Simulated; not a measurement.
# CrAuS2 (R3m): reference runs

Aim: a first look at CrAuS2 with PBE, on the cell as given and on a disturbed one.

All numbers are computed with an electronic-structure code; they aren't measurements. Logs are shortened: lines on timing, memory, paths and dates and some standing lists are left out, and cuts for length are marked.

## 1. The structure

It takes space group R3m (No. 160, trigonal). The conventional cell has a = 3.482 Å, b = 3.482 Å, c = 21.463 Å, α = 90.00°, β = 90.00°, γ = 120.00°. Au (site symmetry 3m) has 2 S at 2.31 Å as nearest neighbours. Cr (site symmetry 3m) has 6 S at 2.37 to 2.38 Å as nearest neighbours. S (site symmetry 3m) has 1 Au at 2.31 Å and 3 Cr at 2.37 Å as nearest neighbours. S (site symmetry 3m) has 1 Au at 2.31 Å and 3 Cr at 2.38 Å as nearest neighbours.

## 2. Single point, PBE, collinear spin, ferromagnetic start

File input.yaml:

```yaml
crystal:
  lattice:
    - [1.74115, 1.0052534212, 7.1543333333]
    - [-1.74115, 1.0052534212, 7.1543333333]
    - [0.0, -2.0105068424, 7.1543333333]
  atoms:
    - { symbol: Au, position: [0.1673, 0.1673, 0.1673] }
    - { symbol: Cr, position: [0.6667333333, 0.6667333333, 0.6667333333], spin: 3.0 }
    - { symbol: S, position: [0.2747, 0.2747, 0.2747] }
    - { symbol: S, position: [0.0597, 0.0597, 0.0597] }
hamiltonian:
  xc: pbe
  pseudopotentials: { kind: paw }
magnetization:
  spin_polarized: true
kpoints:
  mp_grid: { grid: [9, 9, 9] }
scf:
  occupations: { method: fermi_dirac, width: 0.05 }
output:
  forces: true
  stress: true
  eigenvalues: true
```

Potentials or basis: built-in PAW.

Launch:

```console
> dft run input.yaml --threads 2 --pin off --max-ram 5120MiB --backend cpu --events-out ev --progress --plain --runs-dir out
```

The log of the run:

```text
Warning: RAYON_NUM_THREADS=2 ignored (pool sized by the plan → 2); use --threads N
basis.fft_grid_basis auto: the FFT boxes are laid along the combinations [[1, 0, -1], [0, 1, -1], [0, 0, 1]] of the cell's own vectors, 3.482, 3.482 and 7.431 Å long. The dense box has 24×24×50 points. Along the cell's own vectors, as sized, it would have 50×50×50, 4.34 times as many. Of the 6 symmetry operations that the crystal satisfies within crystal.symmetry.tolerance (time reversal apart; of a slab, those that keep its plane) the dense box along the cell's own vectors carries 6, and the one as laid loses 4 of those. basis.fft_grid_basis: typed keeps the cell's own vectors: state it where this run's energies or levels are differenced outside the engine with another run's, or held beside a run that keeps those vectors.
Engine: dft, aarch64-unknown-linux-gnu
Pseudopotentials: kind: paw
Pseudopotential: Au, paw, valence charge 19, recommended cutoff 420 eV (normal), Au.paw
Pseudopotential: Cr, paw, valence charge 14, recommended cutoff 420 eV (normal), Cr.paw
Pseudopotential: S, paw, valence charge 6, recommended cutoff 420 eV (normal), S.paw
Functional definition: PBE
  parameter kappa = 0.804
  parameter beta = 0.06672455060314922
  exchange = pbe_x(kappa = kappa, mu = beta*pi^2/3)
  correlation = pbe_c(beta = beta)
Crystal: 4 atoms, lattice volume = 75.133 Å³
Basis set: ecut = 420 eV, 1451 PW (Γ), FFT grids on a1−a3, a2−a3, a3, exchange–correlation on 48×48×100 points (8 copies of the dense FFT grid, shifted against one another)
Bands: 29, of which v1, the nominal top of the filled ones, is band 23 counted from 1 (22 counted from 0)
Symmetry: 6 space group operations
Space group: R3m (ITA 160), of the structure as read, at distance tolerance 4.2e-5 Å
Magnetic group: BNS 160.65 (UNI 1295), of the structure as read, at distance tolerance 4.2e-5 Å
k-points: 85 of 729 (time reversal used)
Non-local potential: Au, projectors of the file, l = 0: 3, l = 1: 2, l = 2: 2, l = 3: 1
Non-local potential: Cr, projectors of the file, l = 0: 3, l = 1: 2, l = 2: 3, l = 3: 1
Non-local potential: S, projectors of the file, l = 0: 2, l = 1: 2, l = 2: 2
PAW form: soft (Blöchl's): semilocal exchange-correlation on the pseudo side does not see the compensation charge
PAW one-centre angular grid: Au, 590 points (default); XC on 64 Gauss nodes
PAW one-centre angular grid: Cr, 590 points (default); XC on 64 Gauss nodes
PAW one-centre angular grid: S, 110 points (default); XC on 64 Gauss nodes
Initial density: superposition of atomic densities (chi_scale 0.1, normalization cell, long waves kept (reshape's long-wave potential 0.32 eV rms))
Starting moments: Σ|m| = 3 μB on 1 of 4 sites
Initial wavefunctions: pseudopotential atomic-orbital guess
Functional: x = pbe(κ = 0.804, μ = 0.2195149727645171), c = pbe(β = 0.06672455060314922)
SCF iter   1: F=—  HF=-18340.362075 eV  |F-HF|=—  |Δ(HF+E_count)|=         —  Δρ=1.06e-1 (↑9.44e-2 ↓1.06e-1)  dr2=9.38e1  dr2_m=8.94e-1  M=1.365 μB ∫|m|=1.892 μB  β_m=0.30  ethr=3.10e-3  ⟨swp⟩=5.8  Hψ=20805  notcnv=0
Mixer restart at iter 1: flushing history
preconditioner: auto → Kerker (q_TF=auto, 2.505 Å⁻¹)  [metal: Δε(μ)=0.012 eV  Ē_g=7.793 eV  σ=0.050 eV  W_gap=0.06  n_scr=22 (ndim 8)  ℏωp=23.1 eV  f_vac=0.000  D(μ)=4.69/eV (n_scr^D=42)]
spin=Collinear: Kerker preconditioning applied to the charge; magnetization (m = ρ↑ − ρ↓) channel mixes plain (no charge-response kernel on spin).
SCF iter   2: F=—  HF=-18334.731048 eV  |F-HF|=—  |Δ(HF+E_count)|=    5.63e0  Δρ=3.32e-2 (↑2.83e-2 ↓3.32e-2)  dr2=9.73e0  dr2_m=1.20e-1  M=2.652 μB ∫|m|=2.818 μB  β_m=0.33  ethr=3.10e-3  ⟨swp⟩=3.1  Hψ=11863  notcnv=0  defer=44
SCF iter   3: F=—  HF=-18333.897710 eV  |F-HF|=—  |Δ(HF+E_count)|=   8.33e-1  Δρ=2.62e-2 (↑2.04e-2 ↓2.62e-2)  dr2=3.70e0  dr2_m=2.09e-1  M=2.975 μB ∫|m|=3.130 μB  β_m=0.53  ethr=3.10e-3  ⟨swp⟩=2.5  Hψ=8189  notcnv=0  defer=101
SCF iter   4: F=—  HF=-18333.372142 eV  |F-HF|=—  |Δ(HF+E_count)|=   5.26e-1  Δρ=7.85e-3 (↑7.85e-3 ↓7.06e-3)  dr2=6.31e-1  dr2_m=1.99e-3  M=3.000 μB ∫|m|=3.197 μB  β_m=0.52  ethr=3.10e-3  ⟨swp⟩=3.1  Hψ=8351  notcnv=0  defer=102
SCF iter   5: F=—  HF=-18333.296297 eV  |F-HF|=—  |Δ(HF+E_count)|=   7.58e-2  Δρ=4.88e-3 (↑4.88e-3 ↓4.52e-3)  dr2=1.44e-1  dr2_m=6.91e-3  M=3.000 μB ∫|m|=3.222 μB  β_m=0.76  ethr=1.40e-3  ⟨swp⟩=2.2  Hψ=7513  notcnv=0  defer=184
SCF iter   6: F=—  HF=-18333.276101 eV  |F-HF|=—  |Δ(HF+E_count)|=   2.02e-2  Δρ=2.45e-3 (↑2.45e-3 ↓2.08e-3)  dr2=2.75e-2  dr2_m=3.14e-4  M=3.000 μB ∫|m|=3.215 μB  β_m=0.73  ethr=3.19e-4  ⟨swp⟩=2.9  Hψ=7665  notcnv=0  defer=185
SCF iter   7: F=—  HF=-18333.273840 eV  |F-HF|=—  |Δ(HF+E_count)|=   2.26e-3  Δρ=1.45e-3 (↑1.39e-3 ↓1.45e-3)  dr2=1.06e-2  dr2_m=6.77e-5  M=3.000 μB ∫|m|=3.215 μB  β_m=0.86  ethr=6.11e-5  ⟨swp⟩=1.0  Hψ=5062  notcnv=0  defer=184
SCF iter   8: F=—  HF=-18333.273489 eV  |F-HF|=—  |Δ(HF+E_count)|=   3.52e-4  Δρ=4.82e-4 (↑3.71e-4 ↓4.82e-4)  dr2=9.82e-4  dr2_m=6.57e-5  M=2.999 μB ∫|m|=3.211 μB  β_m=0.93  ethr=2.36e-5  ⟨swp⟩=2.4  Hψ=7292  notcnv=0  defer=181
SCF iter   9: F=—  HF=-18333.273361 eV  |F-HF|=—  |Δ(HF+E_count)|=   1.27e-4  Δρ=2.08e-4 (↑2.08e-4 ↓1.78e-4)  dr2=1.42e-4  dr2_m=1.46e-5  M=2.999 μB ∫|m|=3.211 μB  β_m=0.97  ethr=2.18e-6  ⟨swp⟩=1.3  Hψ=5658  notcnv=0  defer=178
SCF iter  10: F=—  HF=-18333.273333 eV  |F-HF|=—  |Δ(HF+E_count)|=   2.83e-5  Δρ=5.07e-5 (↑5.07e-5 ↓4.67e-5)  dr2=1.09e-5  dr2_m=6.06e-8  M=2.999 μB ∫|m|=3.210 μB  β_m=0.98  ethr=3.15e-7  ⟨swp⟩=2.1  Hψ=6338  notcnv=0  defer=178
SCF iter  11: F=—  HF=-18333.273423 eV  |F-HF|=—  |Δ(HF+E_count)|=   8.97e-5  Δρ=2.60e-5 (↑2.60e-5 ↓1.72e-5)  dr2=1.77e-6  dr2_m=2.03e-8  M=2.999 μB ∫|m|=3.210 μB  β_m=0.99  ethr=2.43e-8  ⟨swp⟩=2.3  Hψ=7075  notcnv=0  defer=178
SCF iter  12: F=—  HF=-18333.273423 eV  |F-HF|=—  |Δ(HF+E_count)|=   1.50e-7  Δρ=1.80e-5 (↑1.80e-5 ↓8.50e-6)  dr2=5.40e-7  dr2_m=1.73e-8  M=2.999 μB ∫|m|=3.210 μB  β_m=0.89  ethr=3.93e-9  ⟨swp⟩=2.0  Hψ=7945  notcnv=0  defer=178
SCF iter  13: F=—  HF=-18333.273423 eV  |F-HF|=—  |Δ(HF+E_count)|=   1.61e-8  Δρ=4.94e-6 (↑4.94e-6 ↓2.75e-6)  dr2=5.18e-8  dr2_m=9.93e-10  M=2.999 μB ∫|m|=3.210 μB  β_m=0.94  ethr=1.20e-9  ⟨swp⟩=2.1  Hψ=6876  notcnv=0  defer=178
SCF iter  14: F=-18333.273423 eV  HF=-18333.273423 eV  |F-HF|=9.00e-9  |Δ(HF+E_count)|=   7.50e-9  Δρ=1.92e-6 (↑1.92e-6 ↓1.13e-6)  dr2=9.97e-9  dr2_m=1.29e-10  M=2.999 μB ∫|m|=3.210 μB  ethr=1.15e-10  ⟨swp⟩=6.7  Hψ=19667  notcnv=0
SCF 1 converged in 14 iterations: F = -18333.273423 eV  dr2 = 9.97e-9
SCF converged after 14 iterations
Magnetization: 2.9995 μB (23.9997 up, 21.0003 down)
Absolute magnetization: 3.2112 μB (∫|ρ↑−ρ↓|, with the PAW one-centre terms)
Spin contamination: 0.0485 ħ² per cell (⟨S²⟩ above its minimum at these occupations)
Per-site moments (μB) at R_I (Å): [(0.005273597276365175, 0.9508645574955699), (2.6085012097990763, 0.9787148709167481), (-0.026295836503008846, 0.9508645574955699), (-0.024818430102412744, 0.9526352549955616)]
Free energy (F): -18333.273423 eV
Harris-Foulkes:  -18333.273423 eV  (|F-HF|=9.00e-9)
Internal energy: -18333.273250 eV  (E = F + TS)
E sigma→0 (E₀):  -18333.273337 eV
Entropy (-TS):   -0.000172 eV (-0.043 meV/atom)
Fermi energy:    10.581132 eV
--- Per-component energies (eV) ---
  E_band       = -613.909781
  E_kinetic    = 1162.618223
  E_local      = -4624.783084  (includes V_loc(G=0)·N_el)
  E_nonlocal   = 211.805212
  E_hartree    = 1938.803396
  E_xc         = -561.462131
  E_vxc        = -627.562296  (∫ρ·V_xc dr)
  E_paw        = -12104.509767  (= ΣΔE_a)
  E_vpaw       = -613.599730  (= ΣTr[D̂ρ^β])
  E_aug_tail   = 0.001780  (compensation charges beyond the density's cutoff)
  E_ewald      = -4355.746880
  E_smearing   = -0.000172  (= −TS)
  E_closure    = 0.000000  (closes the sum)
  Σ components = -18333.273423   (vs F -18333.273423, Δ=0.00e0)
--- Forces (eV/Å), atoms counted from 1 ---
  atom   1  Au     0.00000000    -0.00000000    -0.04398356
  atom   2  Cr     0.00000000     0.00000000     0.12880901
  atom   3  S      0.00000000     0.00000000     0.01846999
  atom   4  S     -0.00000000    -0.00000000    -0.10329208
  max |Σ_I F_I| component: 3.37e-6 eV/Å
--- Stress (GPa, compression-positive) ---
        2.612591      -0.000000      -0.000000
       -0.000000       2.612591       0.000000
       -0.000000       0.000000       1.569410
  P = ⅓ Tr σ = 2.2649 GPa (22.649 kbar)
--- Band table (eV; the first three rows and the last of 170) ---
  k-point 0 ↑: bands = ["-94.4606", "-62.3735", "-46.2480", "-45.7446", "-45.7446", "-33.7426", "-33.7176", "-33.7176", "-4.2299", "-2.5166", "2.7584", "5.8398", "6.1276", "6.1276", "7.2375", "7.2375", "7.4163", "7.4163", "8.0725", "8.6288", "8.9614", "8.9614", "9.5952", "9.5952", "13.0686", "13.0686", "13.1208", "15.4617", "17.9172"]
  k-point 1 ↑: bands = ["-94.4605", "-62.3732", "-46.2479", "-45.7462", "-45.7450", "-33.7421", "-33.7212", "-33.7185", "-4.1041", "-2.4803", "2.8741", "5.8274", "5.9898", "6.1520", "7.1899", "7.2707", "7.3238", "7.4336", "8.2549", "8.4243", "8.6028", "8.7617", "9.6005", "9.8867", "12.5309", "12.8883", "13.2620", "16.2022", "18.0508"]
  k-point 2 ↑: bands = ["-94.4605", "-62.3726", "-46.2475", "-45.7503", "-45.7461", "-33.7407", "-33.7303", "-33.7207", "-3.7553", "-2.3931", "3.1772", "5.2809", "6.2082", "6.2844", "6.8252", "7.0838", "7.3793", "7.5821", "7.5826", "8.2440", "8.4459", "8.9302", "9.6378", "10.0889", "11.9957", "12.5803", "13.4171", "16.4883", "17.6611"]
  k-point 84 ↓: bands = ["-94.4614", "-59.4903", "-46.2483", "-45.7478", "-45.7466", "-30.9659", "-30.8550", "-30.8517", "-3.7789", "-2.9369", "4.8936", "5.1386", "6.0398", "6.5700", "6.7033", "7.1610", "7.2437", "7.3255", "7.3647", "9.5472", "9.9215", "11.6190", "11.9187", "12.3912", "13.2646", "13.5666", "14.1060", "17.1019", "17.5951"]
```

Run time: 25 s. Hardware: 2 threads of Arm Neoverse V1, shared host; peak memory 0.54 GiB.

Results:

```
Free energy            : -18333.2734 eV
Pressure               : 2.3 GPa
Largest force          : 0.129 eV/Å
Band gap on the k mesh : 0.36 eV, indirect (least direct gap 0.94 eV)
Net moment             : 3.00 μB per cell
Absolute moment        : 3.21 μB per cell
Site moments           : Au +0.01; Cr +2.61; S -0.03, -0.02 μB
```

Forces in eV/Å, atoms in the order of the input:
```
Au   0.000  0.000 -0.044
Cr   0.000  0.000  0.129
S    0.000  0.000  0.018
S    0.000  0.000 -0.103
```

Levels at points of the mesh, in eV from the valence-band top:
Spin up:
```
           k point  band 20  band 21  band 22  band 23  band 24  band 25  band 26  band 27  band 28  band 29
(0.00, 0.00, 0.00)    -1.70    -1.37    -1.37    -0.74    -0.74     2.74     2.74     2.79     5.13     7.59
```
Spin down:
```tsv
k point	band 17	band 18	band 19	band 20	band 21	band 22	band 23	band 24	band 25	band 26
(0.00, 0.00, 0.00)	-2.39	-2.39	-2.26	-0.74	-0.74	0.36	1.22	1.22	3.78	3.82
```

Caveat: odd divisions of the mesh miss points on the zone boundary, where band edges often lie, so the gap on the mesh can be too wide; spin-orbit coupling is left out, which moves the levels of the heavy elements; a cell with one magnetic atom can't hold antiferromagnetic order, which such compounds often take. A k mesh can miss the band edges.

## 3. Single point, PBE, collinear spin, ferromagnetic start (atoms moved at random, drawn with an rms of 0.05 Å)

File input.yaml:

```yaml
crystal:
  lattice:
    - [1.74115, 1.0052534212, 7.1543333333]
    - [-1.74115, 1.0052534212, 7.1543333333]
    - [0.0, -2.0105068424, 7.1543333333]
  atoms:
    - { symbol: Au, position: [0.157273, 0.159322, 0.185272] }
    - { symbol: Cr, position: [0.676665, 0.679233, 0.642955], spin: 3.0 }
    - { symbol: S, position: [0.267686, 0.275307, 0.287836] }
    - { symbol: S, position: [0.054366, 0.073397, 0.051665] }
hamiltonian:
  xc: pbe
  pseudopotentials: { kind: paw }
magnetization:
  spin_polarized: true
kpoints:
  mp_grid: { grid: [9, 9, 9] }
scf:
  occupations: { method: fermi_dirac, width: 0.05 }
output:
  forces: true
  stress: true
  eigenvalues: true
  write_density: true
  write_potential: true
  elf: true
  volumetric_format: npy
```

Potentials or basis: built-in PAW.

Launch:

```console
> dft run input.yaml --threads 2 --pin off --max-ram 5120MiB --backend cpu --events-out ev --progress --plain --runs-dir out
```

The log of the run:

```text
Warning: RAYON_NUM_THREADS=2 ignored (pool sized by the plan → 2); use --threads N
basis.fft_grid_basis auto: the FFT boxes are laid along the combinations [[1, -1, 0], [0, 1, 0], [0, -1, 1]] of the cell's own vectors, 3.482, 7.431 and 3.482 Å long. The dense box has 24×50×24 points. Along the cell's own vectors, as sized, it would have 50×50×50, 4.34 times as many. basis.fft_grid_basis: typed keeps the cell's own vectors: state it where this run's energies or levels are differenced outside the engine with another run's, or held beside a run that keeps those vectors. Those combinations have planes normal to reciprocal vector 3, as the cell's own vectors have. Each planar average written beside output.write_density, output.write_potential has a row for each plane of the box: 24. The volumetric files lie along those combinations, not along the cell's own vectors: a cube or XSF file states them, and fields.json those of NumPy files.
[... 85 lines left out ...]
  k-point 0 ↑: bands = ["-94.4153", "-62.3638", "-46.1881", "-45.7059", "-45.7056", "-33.7333", "-33.7195", "-33.7081", "-4.2786", "-2.4996", "2.8173", "5.8767", "6.0720", "6.1037", "7.2680", "7.2687", "7.3906", "7.4055", "8.0946", "8.6773", "8.8203", "8.8754", "9.6581", "9.7465", "13.0102", "13.0352", "13.1744", "15.4579", "17.8978"]
  k-point 1 ↑: bands = ["-94.4153", "-62.3636", "-46.1880", "-45.7073", "-45.7062", "-33.7328", "-33.7204", "-33.7117", "-4.1507", "-2.4661", "2.9358", "5.7914", "6.0258", "6.1027", "7.2193", "7.2752", "7.3540", "7.3996", "8.2311", "8.4001", "8.5420", "8.8287", "9.6827", "9.8934", "12.4827", "12.9993", "13.1836", "16.2009", "17.9641"]
  k-point 2 ↑: bands = ["-94.4152", "-62.3630", "-46.1876", "-45.7114", "-45.7073", "-33.7315", "-33.7230", "-33.7206", "-3.7955", "-2.3880", "3.2463", "5.2296", "6.1757", "6.3137", "6.8315", "7.1156", "7.3099", "7.5965", "7.6113", "8.2216", "8.4021", "9.0122", "9.7056", "10.0479", "11.9543", "12.7137", "13.3500", "16.4871", "17.7431"]
  k-point 364 ↓: bands = ["-94.4144", "-59.5027", "-46.1850", "-45.7189", "-45.7095", "-30.9680", "-30.9253", "-30.8704", "-2.8086", "-2.3816", "4.0863", "4.6825", "5.3995", "6.4463", "6.5998", "6.9091", "7.4273", "7.9651", "8.1322", "8.7777", "9.3225", "11.0033", "12.4059", "12.5197", "12.6865", "13.5938", "13.7611", "14.9503", "17.2437"]
```

rho_z.tsv:

```text
# z_ang	rho[e/angstrom^3]	rho_spin[e/angstrom^3]
# format = dft-planar-average/11
# lattice	1.741150000	1.005253421	7.154333333
# lattice	-1.741150000	1.005253421	7.154333333
# lattice	0.000000000	-2.010506842	7.154333333
# sites	4
# site	79	-0.003567616	-0.054232417	3.590523807
# site	24	-0.004471273	0.070355676	14.300460646
# site	16	-0.013269304	-0.032850677	5.944027609
# site	16	-0.033135826	0.024561357	1.283687721
0.000000	5.350698e-1	7.626769e-3
0.309644	6.627127e-1	4.398715e-3
0.619288	7.923199e-1	2.061071e-3
0.928933	8.989505e-1	6.038414e-4
1.238577	9.571212e-1	2.198320e-4
1.548221	9.506840e-1	9.930519e-4
[... 16 lines left out ...]
6.812173	3.479686e-1	1.737881e-2
7.121817	4.260189e-1	1.169489e-2
```

v_z.tsv:

```text
# z_ang	v_es[eV]	v_tot_up[eV]	v_tot_dn[eV]
# format = dft-planar-average/11
# xc	pbe
# density_cutoff_ev	1680
# datasets	Au=:simpson_from_first_knot:soft	Cr=:simpson_from_first_knot:soft	S=:simpson_from_first_knot:soft
# lattice	1.741150000	1.005253421	7.154333333
# lattice	-1.741150000	1.005253421	7.154333333
# lattice	0.000000000	-2.010506842	7.154333333
# sites	4
# site	79	-0.003567616	-0.054232417	3.590523807
# site	24	-0.004471273	0.070355676	14.300460646
# site	16	-0.013269304	-0.032850677	5.944027609
# site	16	-0.033135826	0.024561357	1.283687721
0.000000	5.098782e0	-6.185357e0	-6.052054e0
0.309644	3.809668e0	-7.976970e0	-7.923792e0
0.619288	2.586732e0	-9.560735e0	-9.569187e0
0.928933	1.640634e0	-1.071613e1	-1.075216e1
1.238577	1.187048e0	-1.127038e1	-1.130970e1
1.548221	1.319565e0	-1.115711e1	-1.117184e1
[... 16 lines left out ...]
6.812173	7.343158e0	-2.852514e0	-2.582868e0
7.121817	6.311259e0	-4.410538e0	-4.208503e0
```

It took 2.6 min on 2 threads of Arm Neoverse V1, shared host; peak memory 1.3 GiB.

What came out:

```yaml
Free_energy: -18333.2045 eV
Pressure: 2.6 GPa
Largest_force: 1.126 eV/Å
Band_gap_on_the_k_mesh: 0.23 eV, indirect (least direct gap 0.74 eV)
Net_moment: 3.00 μB per cell
Absolute_moment: 3.20 μB per cell
Site_moments: Au +0.01; Cr +2.54; S -0.02 μB
```

Forces on the atoms (eV/Å):
```
Au  -0.050  0.069  0.323
Cr  -0.225 -0.872  0.634
S    0.085  0.642 -0.921
S    0.190  0.162 -0.035
```

Stress tensor (GPa, compression positive):
```
 4.28 -0.15  0.27
-0.15  2.64 -1.10
 0.27 -1.10  0.95
```

Levels at points of the mesh, in eV from the valence-band top:
Spin up:
```
           k point  band 20  band 21  band 22  band 23  band 24  band 25  band 26  band 27  band 28  band 29
(0.00, 0.00, 0.00)    -1.74    -1.60    -1.54    -0.76    -0.67     2.59     2.62     2.76     5.04     7.48
```
Spin down:
```csv
k point,band 18,band 19,band 20,band 21,band 22,band 23,band 24,band 25
"(0.00, 0.00, 0.00)",-2.55,-2.27,-0.87,-0.82,0.23,1.11,1.15,3.62
```

Caveat: odd divisions of the mesh miss points on the zone boundary, where band edges often lie, so the gap on the mesh can be too wide; spin-orbit coupling is left out, which moves the levels of the heavy elements; a cell with one magnetic atom can't hold antiferromagnetic order, which such compounds often take.
